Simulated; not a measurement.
# TaNO: the cost of one run

Computed with an electronic-structure code (DFT, PBE, plane-wave PAW, default files, scalar-relativistic, frozen cores, as far as a step names no other, unless a step's input says otherwise).

**1. The structure to begin with**

It takes space group P2_1/c (No. 14, monoclinic). Conventional cell: a = 4.990 Å, b = 5.050 Å, c = 5.200 Å, α = 90.00°, β = 99.80°, γ = 90.00°. Ta (site symmetry 1) has 3 O at 2.02 to 2.16 Å and 4 N at 2.06 to 2.16 Å as nearest neighbours. Around N (site symmetry 1) lie 4 Ta at 2.06 to 2.16 Å. O (site symmetry 1) has 3 Ta at 2.02 to 2.16 Å as nearest neighbours.

As a file:

```
CELL_PARAMETERS angstrom
4.99000 0.00000 0.00000
0.00000 5.05000 0.00000
-0.88509 0.00000 5.12412
ATOMIC_POSITIONS crystal
Ta 0.29400 0.04600 0.21500
Ta 0.70600 0.54600 0.28500
Ta 0.70600 0.95400 0.78500
Ta 0.29400 0.45400 0.71500
N 0.44200 0.74400 0.48100
N 0.55800 0.24400 0.01900
N 0.55800 0.25600 0.51900
N 0.44200 0.75600 0.98100
O 0.06300 0.32800 0.34600
O 0.93700 0.82800 0.15400
O 0.93700 0.67200 0.65400
O 0.06300 0.17200 0.84600
```

The earlier run gave: gap on the mesh 1.96 eV, largest force 1.620 eV/Å, pressure 2.7 GPa.

Like atoms gathered into sites:

```tsv
site	atoms	first shell	V_zz (10²¹ V/m²)	η	C_Q (MHz)
Ta	1, 2, 3, 4	3 O at 2.02–2.16 Å, 4 N at 2.06–2.16 Å	-13.13	0.29	-1006 (¹⁸¹Ta)
N	5, 6, 7, 8	4 Ta at 2.06–2.16 Å	1.07	0.29	0.530 (¹⁴N)
O	9, 10, 11, 12	3 Ta at 2.02–2.16 Å	-3.16	0.69	1.95 (¹⁷O)
```

Conventions: |V_zz| ≥ |V_yy| ≥ |V_xx|, η = (V_xx − V_yy)/V_zz, C_Q = eQV_zz/h. Q values from Pyykkö, Mol. Phys. 116, 1328 (2018).

**2. Z stretched by +3 %, ions relaxed**

Input file input.yaml:

```yaml
crystal:
  lattice:
    - [4.99, 0.0, 0.0]
    - [0.0, 5.05, 0.0]
    - [-0.88509, 0.0, 5.2778436]
  atoms:
    - { symbol: Ta, position: [0.293758756, 0.0456425016, 0.2158613299] }
    - { symbol: Ta, position: [0.706241244, 0.5456425016, 0.2841386701] }
    - { symbol: Ta, position: [0.706241244, 0.9543574984, 0.7841386701] }
    - { symbol: Ta, position: [0.293758756, 0.4543574984, 0.7158613299] }
    - { symbol: "N", position: [0.4428338378, 0.755899355, 0.4797965657] }
    - { symbol: "N", position: [0.5571661622, 0.255899355, 0.0202034343] }
    - { symbol: "N", position: [0.5571661622, 0.244100645, 0.5202034343] }
    - { symbol: "N", position: [0.4428338378, 0.744100645, 0.9797965657] }
    - { symbol: O, position: [0.0620946159, 0.3258170248, 0.3467165516] }
    - { symbol: O, position: [0.9379053841, 0.8258170248, 0.1532834484] }
    - { symbol: O, position: [0.9379053841, 0.6741829752, 0.6532834484] }
    - { symbol: O, position: [0.0620946159, 0.1741829752, 0.8467165516] }
kpoints:
  mp_grid: { grid: [6, 6, 6] }
scf:
  occupations: { method: fermi_dirac, width: 0.02 }
hamiltonian:
  xc: pbe
  pseudopotentials: { kind: paw, frozen_core: stored }
output:
  forces: true
  stress: true
  populations: true
  efg: { quadrupole_moments_barn: { Ta: 3.17, "N": 0.02044, O: -0.02558 } }
  write_density: true
  write_potential: true
  elf: true
  volumetric_format: npy
relax:
  f_tol: 0.02
  max_steps: 60
```

Launch:

```
dft run input.yaml --threads 4 --pin off --max-ram 8192MiB --backend cpu --events-out ev --progress --plain --runs-dir out
```

Q: Estimate wall time and peak memory on 4 threads of Intel Xeon 6975P-C (Granite Rapids), shared host.

About 30 s, with a peak of 0.93 GiB.
